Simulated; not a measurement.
**GeH− (singlet): wB97M-V, B2PLYP, RKS PBE0, RPA-PBE over a scan of the distance Ge1–H2, aug-cc-pVTZ**

How well do these functionals follow the top wave-function level for GeH− (singlet) over a scan of the distance Ge1–H2?

Method: aug-cc-pVTZ, all electrons in the functionals, frozen cores in the correlation of double hybrids and RPA; program: unnamed code, Gaussian basis.

The runs, in order: wB97M-V, B2PLYP, RKS PBE0, RPA-PBE, at 1.466 Å; 1.633 Å; 1.812 Å; 2.238 Å; 3.039 Å; 4.414 Å.

3 further runs of the same task are left out: 3 that didn't finish.

### 1 The system

The geometry derives from a PBE0/def2-TZVPD stationary point (not a proven minimum). One bond is set to the value named and the two fragments are kept rigid. No spin-orbit coupling is included. The filled d shell of Ge may be among the frozen orbitals whatever the setting's name suggests; the logs give the count.

2 atoms, charge -1, spin multiplicity 1.

Atoms are counted from 1 here; the program's logs count them from 0.

Bond lengths: Ge1–H2 1.633 Å.

No dispersion term is added; wB97M-V holds VV10 nonlocal correlation.

The geometry shown and the zero of energy belong to the point 1.633 Å. The yardstick, UCCSD(T), and other wave-function levels (R restricted, U unrestricted, valence and pair active spaces) come from earlier runs.

### 2 wB97M-V, 1.466 Å

Contents of in.yaml:

```yaml
crystal:
  periodic: [false, false, false]
  atoms:
    - {symbol: Ge, position_ang: [0.000000, 0.000000, 0.000000]}
    - {symbol: H, position_ang: [0.000000, 0.000000, 1.466000]}
basis:
  gaussian: {orbitals: aug-cc-pVTZ}
total_charge: -1
magnetization: {spin_polarized: true, initial_magnetization: 0}
hamiltonian: {xc: {name: wB97M-V}}
output: {forces: true, orbitals: {seedname: orbitals}}
```

On the command line:

```sh
dft run in.yaml --threads 1 --pin off --events-out ev --progress --plain --max-ram 3956MiB --backend cpu
```

The program printed (excerpt; [...] marks lines left out):

```text
Functional definition: wB97M-V
  name "wB97M-V"
  cite "Mardirossian & Head-Gordon, J. Chem. Phys. 144, 214110 (2016) doi:10.1063/1.4952647"
  cite "Becke, J. Chem. Phys. 107, 8554 (1997) doi:10.1063/1.475007"
  cite "Vydrov & Van Voorhis, J. Chem. Phys. 133, 244103 (2010) doi:10.1063/1.3521275"
  # Of w^i u^j: cxij and so on, Table III.
[...]
  gx(w, u) = 1 - cx + cx01*u + cx10*w
  gss(w, u) = css00 + css04*u^4 + css10*w + css20*w^2 + css43*w^4*u^3
  gos(w, u) = cos00 + cos10*w + (cos20 + cos21*u)*w^2 + (cos60 + cos61*u)*w^6
[...]
      + integral(e_c_pw_mod_opposite_spin*gos(b97_w_opposite, b97_u_opposite)) + vv10(b, c)
536 factors; their error is unknown
159 factors; integrals over basis functions are off by at most 8.4e-5 eV
[...]
mean field -56531.02989285 eV, -2077.4770304540 hartree, gradient 1.7e-5 eV, S^2 1.005923; 4 other end points of the search recorded, 0 dependent functions left out
[...]
reference -56531.02991840 eV, -2077.4770313927 hartree; 17, 17 occupied and 65, 65 virtual orbitals, 536 factors
Total energy: -56531.02991840 eV, -2077.4770313927 hartree
Atom 0 at     0.000000     0.000000     0.000000 Å, force    -0.000000    -0.000000    -2.439349 eV/Å
Atom 1 at     0.000000     0.000000     1.466000 Å, force     0.000000    -0.000000     2.439349 eV/Å
Dipole moment:    -0.000000     0.000000     0.028678 e Å
```

Wall time 16 s (1 thread of AMD EPYC 7R13, shared host); peak memory 0.26 GiB.

From the report: ⟨S²⟩ of the determinant 1.006 (pure singlet: 0.00). The determinant is far from a pure spin state, so its energy mixes those of several spin states (harmless only where they are near-degenerate, as at dissociation).

### 3 wB97M-V, 1.633 Å

Edit in.yaml of step 2 so:

```diff
@@ -4,3 +4,3 @@
     - {symbol: Ge, position_ang: [0.000000, 0.000000, 0.000000]}
-    - {symbol: H, position_ang: [0.000000, 0.000000, 1.466000]}
+    - {symbol: H, position_ang: [0.000000, 0.000000, 1.633171]}
 basis:
```

The command is unchanged.

The program printed (excerpt; [...] marks lines left out):

```text
Functional definition: wB97M-V
  name "wB97M-V"
  cite "Mardirossian & Head-Gordon, J. Chem. Phys. 144, 214110 (2016) doi:10.1063/1.4952647"
  cite "Becke, J. Chem. Phys. 107, 8554 (1997) doi:10.1063/1.475007"
  cite "Vydrov & Van Voorhis, J. Chem. Phys. 133, 244103 (2010) doi:10.1063/1.3521275"
  # Of w^i u^j: cxij and so on, Table III.
[...]
  gx(w, u) = 1 - cx + cx01*u + cx10*w
  gss(w, u) = css00 + css04*u^4 + css10*w + css20*w^2 + css43*w^4*u^3
  gos(w, u) = cos00 + cos10*w + (cos20 + cos21*u)*w^2 + (cos60 + cos61*u)*w^6
[...]
      + integral(e_c_pw_mod_opposite_spin*gos(b97_w_opposite, b97_u_opposite)) + vv10(b, c)
536 factors; their error is unknown
160 factors; integrals over basis functions are off by at most 1.2e-4 eV
[...]
mean field -56531.19376429 eV, -2077.4830526183 hartree, gradient 1.9e-5 eV, S^2 1.005874; 4 other end points of the search recorded, 0 dependent functions left out
[...]
reference -56531.19379035 eV, -2077.4830535759 hartree; 17, 17 occupied and 65, 65 virtual orbitals, 536 factors
Total energy: -56531.19379035 eV, -2077.4830535759 hartree
Atom 0 at     0.000000     0.000000     0.000000 Å, force     0.000000    -0.000000     0.155402 eV/Å
Atom 1 at     0.000000     0.000000     1.633171 Å, force     0.000000     0.000000    -0.155402 eV/Å
Dipole moment:    -0.000000     0.000000    -0.103806 e Å
```

Run time: 16 s. Hardware: 1 thread of AMD EPYC 7R13, shared host; peak memory 0.26 GiB.

From the report: ⟨S²⟩ of the determinant 1.006 (pure singlet: 0.00). The determinant is far from a pure spin state, so its energy mixes those of several spin states (harmless only where they are near-degenerate, as at dissociation).

### 4 wB97M-V, 1.812 Å

Edit in.yaml of step 3 so:

```diff
@@ -4,3 +4,3 @@
     - {symbol: Ge, position_ang: [0.000000, 0.000000, 0.000000]}
-    - {symbol: H, position_ang: [0.000000, 0.000000, 1.633171]}
+    - {symbol: H, position_ang: [0.000000, 0.000000, 1.812000]}
 basis:
```

Same command.

The program printed (excerpt; [...] marks lines left out):

```text
Functional definition: wB97M-V
  name "wB97M-V"
  cite "Mardirossian & Head-Gordon, J. Chem. Phys. 144, 214110 (2016) doi:10.1063/1.4952647"
  cite "Becke, J. Chem. Phys. 107, 8554 (1997) doi:10.1063/1.475007"
  cite "Vydrov & Van Voorhis, J. Chem. Phys. 133, 244103 (2010) doi:10.1063/1.3521275"
  # Of w^i u^j: cxij and so on, Table III.
[...]
  gx(w, u) = 1 - cx + cx01*u + cx10*w
  gss(w, u) = css00 + css04*u^4 + css10*w + css20*w^2 + css43*w^4*u^3
  gos(w, u) = cos00 + cos10*w + (cos20 + cos21*u)*w^2 + (cos60 + cos61*u)*w^6
[...]
      + integral(e_c_pw_mod_opposite_spin*gos(b97_w_opposite, b97_u_opposite)) + vv10(b, c)
536 factors; their error is unknown
160 factors; integrals over basis functions are off by at most 1.5e-4 eV
[...]
mean field -56531.04025385 eV, -2077.4774112138 hartree, gradient 1.2e-5 eV, S^2 1.005850; 4 other end points of the search recorded, 0 dependent functions left out
[...]
reference -56531.04028048 eV, -2077.4774121924 hartree; 17, 17 occupied and 65, 65 virtual orbitals, 536 factors
Total energy: -56531.04028048 eV, -2077.4774121924 hartree
Atom 0 at     0.000000     0.000000     0.000000 Å, force    -0.000000     0.000000     1.376489 eV/Å
Atom 1 at     0.000000     0.000000     1.812000 Å, force     0.000000     0.000000    -1.376489 eV/Å
Dipole moment:     0.000000    -0.000000    -0.265108 e Å
```

It took 16 s on 1 thread of AMD EPYC 7R13, shared host; peak memory 0.25 GiB.

From the report: ⟨S²⟩ of the determinant 1.006 (pure singlet: 0.00). The determinant is far from a pure spin state, so its energy mixes those of several spin states (harmless only where they are near-degenerate, as at dissociation).

From 1.633 Å: +14.8 kJ/mol.

### 5 wB97M-V, 2.238 Å

Edit in.yaml of step 4 so:

```diff
@@ -4,3 +4,3 @@
     - {symbol: Ge, position_ang: [0.000000, 0.000000, 0.000000]}
-    - {symbol: H, position_ang: [0.000000, 0.000000, 1.812000]}
+    - {symbol: H, position_ang: [0.000000, 0.000000, 2.238000]}
 basis:
```

The command is unchanged.

The program printed (excerpt; [...] marks lines left out):

```text
Functional definition: wB97M-V
  name "wB97M-V"
  cite "Mardirossian & Head-Gordon, J. Chem. Phys. 144, 214110 (2016) doi:10.1063/1.4952647"
  cite "Becke, J. Chem. Phys. 107, 8554 (1997) doi:10.1063/1.475007"
  cite "Vydrov & Van Voorhis, J. Chem. Phys. 133, 244103 (2010) doi:10.1063/1.3521275"
  # Of w^i u^j: cxij and so on, Table III.
[...]
  gx(w, u) = 1 - cx + cx01*u + cx10*w
  gss(w, u) = css00 + css04*u^4 + css10*w + css20*w^2 + css43*w^4*u^3
  gos(w, u) = cos00 + cos10*w + (cos20 + cos21*u)*w^2 + (cos60 + cos61*u)*w^6
[...]
      + integral(e_c_pw_mod_opposite_spin*gos(b97_w_opposite, b97_u_opposite)) + vv10(b, c)
536 factors; their error is unknown
160 factors; integrals over basis functions are off by at most 1.9e-4 eV
[...]
mean field -56530.29074989 eV, -2077.4498674511 hartree, gradient 1.7e-5 eV, S^2 1.005867; 4 other end points of the search recorded, 0 dependent functions left out
[...]
reference -56530.29077779 eV, -2077.4498684765 hartree; 17, 17 occupied and 65, 65 virtual orbitals, 536 factors
Total energy: -56530.29077779 eV, -2077.4498684765 hartree
Atom 0 at     0.000000     0.000000     0.000000 Å, force    -0.000000    -0.000000     1.828309 eV/Å
Atom 1 at     0.000000     0.000000     2.238000 Å, force     0.000000     0.000000    -1.828309 eV/Å
Dipole moment:    -0.000000     0.000000    -0.718626 e Å
```

Run time: 16 s. Hardware: 1 thread of AMD EPYC 7R13, shared host; peak memory 0.25 GiB.

From the report: ⟨S²⟩ of the determinant 1.006 (pure singlet: 0.00). The determinant is far from a pure spin state, so its energy mixes those of several spin states (harmless only where they are near-degenerate, as at dissociation).

From 1.633 Å: +87.1 kJ/mol.

### 6 wB97M-V, 3.039 Å

Edit in.yaml of step 5 so:

```diff
@@ -4,3 +4,3 @@
     - {symbol: Ge, position_ang: [0.000000, 0.000000, 0.000000]}
-    - {symbol: H, position_ang: [0.000000, 0.000000, 2.238000]}
+    - {symbol: H, position_ang: [0.000000, 0.000000, 3.039000]}
 basis:
```

Launched as before.

The program printed (excerpt; [...] marks lines left out):

```text
Functional definition: wB97M-V
  name "wB97M-V"
  cite "Mardirossian & Head-Gordon, J. Chem. Phys. 144, 214110 (2016) doi:10.1063/1.4952647"
  cite "Becke, J. Chem. Phys. 107, 8554 (1997) doi:10.1063/1.475007"
  cite "Vydrov & Van Voorhis, J. Chem. Phys. 133, 244103 (2010) doi:10.1063/1.3521275"
  # Of w^i u^j: cxij and so on, Table III.
[...]
  gx(w, u) = 1 - cx + cx01*u + cx10*w
  gss(w, u) = css00 + css04*u^4 + css10*w + css20*w^2 + css43*w^4*u^3
  gos(w, u) = cos00 + cos10*w + (cos20 + cos21*u)*w^2 + (cos60 + cos61*u)*w^6
[...]
      + integral(e_c_pw_mod_opposite_spin*gos(b97_w_opposite, b97_u_opposite)) + vv10(b, c)
536 factors; their error is unknown
160 factors; integrals over basis functions are off by at most 2.0e-4 eV
[...]
mean field -56529.12450569 eV, -2077.4070087671 hartree, gradient 2.0e-6 eV, S^2 1.005974; 6 other end points of the search recorded, 0 dependent functions left out
[...]
reference -56529.12453875 eV, -2077.4070099823 hartree; 17, 17 occupied and 65, 65 virtual orbitals, 536 factors
Total energy: -56529.12453875 eV, -2077.4070099823 hartree
Atom 0 at     0.000000     0.000000     0.000000 Å, force    -0.000000    -0.000000     1.062137 eV/Å
Atom 1 at     0.000000     0.000000     3.039000 Å, force     0.000000     0.000000    -1.062137 eV/Å
Dipole moment:    -0.000000    -0.000000    -1.689431 e Å
```

Run time: 28 s. Hardware: 1 thread of AMD EPYC 7R13, shared host; peak memory 0.29 GiB.

From the report: ⟨S²⟩ of the determinant 1.006 (pure singlet: 0.00). The determinant is far from a pure spin state, so its energy mixes those of several spin states (harmless only where they are near-degenerate, as at dissociation).

From 1.633 Å: +199.7 kJ/mol.

### 7 wB97M-V, 4.414 Å

Edit in.yaml of step 6 so:

```diff
@@ -4,3 +4,3 @@
     - {symbol: Ge, position_ang: [0.000000, 0.000000, 0.000000]}
-    - {symbol: H, position_ang: [0.000000, 0.000000, 3.039000]}
+    - {symbol: H, position_ang: [0.000000, 0.000000, 4.414000]}
 basis:
```

Launched as before.

The program printed (excerpt; [...] marks lines left out):

```text
Functional definition: wB97M-V
  name "wB97M-V"
  cite "Mardirossian & Head-Gordon, J. Chem. Phys. 144, 214110 (2016) doi:10.1063/1.4952647"
  cite "Becke, J. Chem. Phys. 107, 8554 (1997) doi:10.1063/1.475007"
  cite "Vydrov & Van Voorhis, J. Chem. Phys. 133, 244103 (2010) doi:10.1063/1.3521275"
  # Of w^i u^j: cxij and so on, Table III.
[...]
  gx(w, u) = 1 - cx + cx01*u + cx10*w
  gss(w, u) = css00 + css04*u^4 + css10*w + css20*w^2 + css43*w^4*u^3
  gos(w, u) = cos00 + cos10*w + (cos20 + cos21*u)*w^2 + (cos60 + cos61*u)*w^6
[...]
      + integral(e_c_pw_mod_opposite_spin*gos(b97_w_opposite, b97_u_opposite)) + vv10(b, c)
536 factors; their error is unknown
160 factors; integrals over basis functions are off by at most 1.5e-4 eV
[...]
mean field -56528.32342447 eV, -2077.3775695755 hartree, gradient 3.8e-7 eV, S^2 1.505135; 15 other end points of the search recorded, 0 dependent functions left out
[...]
reference -56528.32345878 eV, -2077.3775708365 hartree; 17, 17 occupied and 65, 65 virtual orbitals, 536 factors
Total energy: -56528.32345878 eV, -2077.3775708365 hartree
Atom 0 at     0.000000     0.000000     0.000000 Å, force    -0.000000    -0.000000     0.277673 eV/Å
Atom 1 at     0.000000     0.000000     4.414000 Å, force    -0.000000     0.000000    -0.277673 eV/Å
Dipole moment:    -0.000000     0.000000    -1.891840 e Å
```

It took 61 s on 1 thread of AMD EPYC 7R13, shared host; peak memory 0.3 GiB.

From the report: ⟨S²⟩ of the determinant 1.505 (pure singlet: 0.00). The determinant is far from a pure spin state, so its energy mixes those of several spin states (harmless only where they are near-degenerate, as at dissociation).

From 1.633 Å: +276.9 kJ/mol.

### 8 B2PLYP, 1.466 Å

Contents of in.yaml:

```yaml
crystal:
  periodic: [false, false, false]
  atoms:
    - {symbol: Ge, position_ang: [0.000000, 0.000000, 0.000000]}
    - {symbol: H, position_ang: [0.000000, 0.000000, 1.466000]}
basis:
  gaussian: {orbitals: aug-cc-pVTZ}
total_charge: -1
magnetization: {spin_polarized: true, initial_magnetization: 0}
hamiltonian: {xc: {name: B2PLYP}}
correlation: {electrons: outside_noble_gas}
```

Same command.

The program printed (excerpt; [...] marks lines left out):

```text
Functional definition: B2PLYP
  name "B2PLYP"
  cite "Grimme, J. Chem. Phys. 124, 034108 (2006) doi:10.1063/1.2148954"
  cite "Becke, Phys. Rev. A 38, 3098 (1988) doi:10.1103/PhysRevA.38.3098"
  cite "Lee, Yang & Parr, Phys. Rev. B 37, 785 (1988) doi:10.1103/PhysRevB.37.785"
[...]
502 factors; integrals over basis functions are off by at most 1.4e-3 eV
[...]
mean field -56522.17576953 eV, -2077.1516474234 hartree, gradient 1.9e-6 eV, S^2 1.013186; 3 other end points of the search recorded, 0 dependent functions left out
14 core orbitals not correlated: weight in the atoms' cores, before any rotation towards them, 0.999 or more for the frozen orbitals, at most 0.001 for the correlated occupied ones
reference -56522.17586793 eV, -2077.1516510395 hartree; 3, 3 occupied and 65, 65 virtual orbitals, 502 factors
second order -3.18378223 eV of doubles, -0.00000000 eV of singles
Total energy: -56523.03548913 eV, -2077.1832415360 hartree
```

It took 6 s on 1 thread of AMD EPYC 7R13, shared host.

From the report: ⟨S²⟩ of the determinant 1.013 (pure singlet: 0.00). The determinant is far from a pure spin state, so its energy mixes those of several spin states (harmless only where they are near-degenerate, as at dissociation).

### 9 B2PLYP, 1.633 Å

Edit in.yaml of step 8 so:

```diff
@@ -4,3 +4,3 @@
     - {symbol: Ge, position_ang: [0.000000, 0.000000, 0.000000]}
-    - {symbol: H, position_ang: [0.000000, 0.000000, 1.466000]}
+    - {symbol: H, position_ang: [0.000000, 0.000000, 1.633171]}
 basis:
```

Same command.

The program printed (excerpt; [...] marks lines left out):

```text
Functional definition: B2PLYP
  name "B2PLYP"
  cite "Grimme, J. Chem. Phys. 124, 034108 (2006) doi:10.1063/1.2148954"
  cite "Becke, Phys. Rev. A 38, 3098 (1988) doi:10.1103/PhysRevA.38.3098"
  cite "Lee, Yang & Parr, Phys. Rev. B 37, 785 (1988) doi:10.1103/PhysRevB.37.785"
[...]
502 factors; integrals over basis functions are off by at most 1.6e-3 eV
[...]
mean field -56522.34865151 eV, -2077.1580007192 hartree, gradient 2.1e-6 eV, S^2 1.013136; 5 other end points of the search recorded, 0 dependent functions left out
14 core orbitals not correlated: weight in the atoms' cores, before any rotation towards them, 1.000 or more for the frozen orbitals, at most 0.000 for the correlated occupied ones
reference -56522.34875191 eV, -2077.1580044085 hartree; 3, 3 occupied and 65, 65 virtual orbitals, 502 factors
second order -3.20992409 eV of doubles, -0.00000000 eV of singles
Total energy: -56523.21543141 eV, -2077.1898542928 hartree
```

Run time: 6.5 s. Hardware: 1 thread of AMD EPYC 7R13, shared host.

From the report: ⟨S²⟩ of the determinant 1.013 (pure singlet: 0.00). The determinant is far from a pure spin state, so its energy mixes those of several spin states (harmless only where they are near-degenerate, as at dissociation).

### 10 B2PLYP, 1.812 Å

Edit in.yaml of step 9 so:

```diff
@@ -4,3 +4,3 @@
     - {symbol: Ge, position_ang: [0.000000, 0.000000, 0.000000]}
-    - {symbol: H, position_ang: [0.000000, 0.000000, 1.633171]}
+    - {symbol: H, position_ang: [0.000000, 0.000000, 1.812000]}
 basis:
```

Same command.

The program printed (excerpt; [...] marks lines left out):

```text
Functional definition: B2PLYP
  name "B2PLYP"
  cite "Grimme, J. Chem. Phys. 124, 034108 (2006) doi:10.1063/1.2148954"
  cite "Becke, Phys. Rev. A 38, 3098 (1988) doi:10.1103/PhysRevA.38.3098"
  cite "Lee, Yang & Parr, Phys. Rev. B 37, 785 (1988) doi:10.1103/PhysRevB.37.785"
[...]
504 factors; integrals over basis functions are off by at most 1.1e-3 eV
[...]
mean field -56522.19788664 eV, -2077.1524602123 hartree, gradient 2.1e-6 eV, S^2 1.013153; 5 other end points of the search recorded, 0 dependent functions left out
14 core orbitals not correlated: weight in the atoms' cores, before any rotation towards them, 1.000 or more for the frozen orbitals, at most 0.000 for the correlated occupied ones
reference -56522.19798948 eV, -2077.1524639916 hartree; 3, 3 occupied and 65, 65 virtual orbitals, 504 factors
second order -3.23456210 eV of doubles, -0.00000000 eV of singles
Total energy: -56523.07132125 eV, -2077.1845583421 hartree
```

It took 6.5 s on 1 thread of AMD EPYC 7R13, shared host.

From the report: ⟨S²⟩ of the determinant 1.013 (pure singlet: 0.00). The determinant is far from a pure spin state, so its energy mixes those of several spin states (harmless only where they are near-degenerate, as at dissociation).

From 1.633 Å: +13.9 kJ/mol.

### 11 B2PLYP, 2.238 Å

Edit in.yaml of step 10 so:

```diff
@@ -4,3 +4,3 @@
     - {symbol: Ge, position_ang: [0.000000, 0.000000, 0.000000]}
-    - {symbol: H, position_ang: [0.000000, 0.000000, 1.812000]}
+    - {symbol: H, position_ang: [0.000000, 0.000000, 2.238000]}
 basis:
```

The command is unchanged.

The program printed (excerpt; [...] marks lines left out):

```text
Functional definition: B2PLYP
  name "B2PLYP"
  cite "Grimme, J. Chem. Phys. 124, 034108 (2006) doi:10.1063/1.2148954"
  cite "Becke, Phys. Rev. A 38, 3098 (1988) doi:10.1103/PhysRevA.38.3098"
  cite "Lee, Yang & Parr, Phys. Rev. B 37, 785 (1988) doi:10.1103/PhysRevB.37.785"
[...]
500 factors; integrals over basis functions are off by at most 1.5e-3 eV
[...]
mean field -56521.44595063 eV, -2077.1248270737 hartree, gradient 2.9e-6 eV, S^2 1.013309; 7 other end points of the search recorded, 0 dependent functions left out
14 core orbitals not correlated: weight in the atoms' cores, before any rotation towards them, 1.000 or more for the frozen orbitals, at most 0.000 for the correlated occupied ones
reference -56521.44605601 eV, -2077.1248309464 hartree; 3, 3 occupied and 65, 65 virtual orbitals, 500 factors
second order -3.26176885 eV of doubles, -0.00000000 eV of singles
Total energy: -56522.32673360 eV, -2077.1571952509 hartree
```

It took 6.5 s on 1 thread of AMD EPYC 7R13, shared host.

From the report: ⟨S²⟩ of the determinant 1.013 (pure singlet: 0.00). The determinant is far from a pure spin state, so its energy mixes those of several spin states (harmless only where they are near-degenerate, as at dissociation).

From 1.633 Å: +85.7 kJ/mol.

### 12 B2PLYP, 3.039 Å

Edit in.yaml of step 11 so:

```diff
@@ -4,3 +4,3 @@
     - {symbol: Ge, position_ang: [0.000000, 0.000000, 0.000000]}
-    - {symbol: H, position_ang: [0.000000, 0.000000, 2.238000]}
+    - {symbol: H, position_ang: [0.000000, 0.000000, 3.039000]}
 basis:
```

Same command.

The program printed (excerpt; [...] marks lines left out):

```text
Functional definition: B2PLYP
  name "B2PLYP"
  cite "Grimme, J. Chem. Phys. 124, 034108 (2006) doi:10.1063/1.2148954"
  cite "Becke, Phys. Rev. A 38, 3098 (1988) doi:10.1103/PhysRevA.38.3098"
  cite "Lee, Yang & Parr, Phys. Rev. B 37, 785 (1988) doi:10.1103/PhysRevB.37.785"
[...]
496 factors; integrals over basis functions are off by at most 1.4e-3 eV
[...]
mean field -56520.33994440 eV, -2077.0841820942 hartree, gradient 6.9e-6 eV, S^2 1.312242; 18 other end points of the search recorded, 0 dependent functions left out
14 core orbitals not correlated: weight in the atoms' cores, before any rotation towards them, 1.000 or more for the frozen orbitals, at most 0.000 for the correlated occupied ones
reference -56520.34005413 eV, -2077.0841861269 hartree; 3, 3 occupied and 65, 65 virtual orbitals, 496 factors
second order -2.88482318 eV of doubles, -0.00000000 eV of singles
Total energy: -56521.11895639 eV, -2077.1128102569 hartree
```

Wall time 23 s (1 thread of AMD EPYC 7R13, shared host).

From the report: ⟨S²⟩ of the determinant 1.312 (pure singlet: 0.00). The determinant is far from a pure spin state, so its energy mixes those of several spin states (harmless only where they are near-degenerate, as at dissociation).

From 1.633 Å: +202.3 kJ/mol.

[end of part 1 of 2]
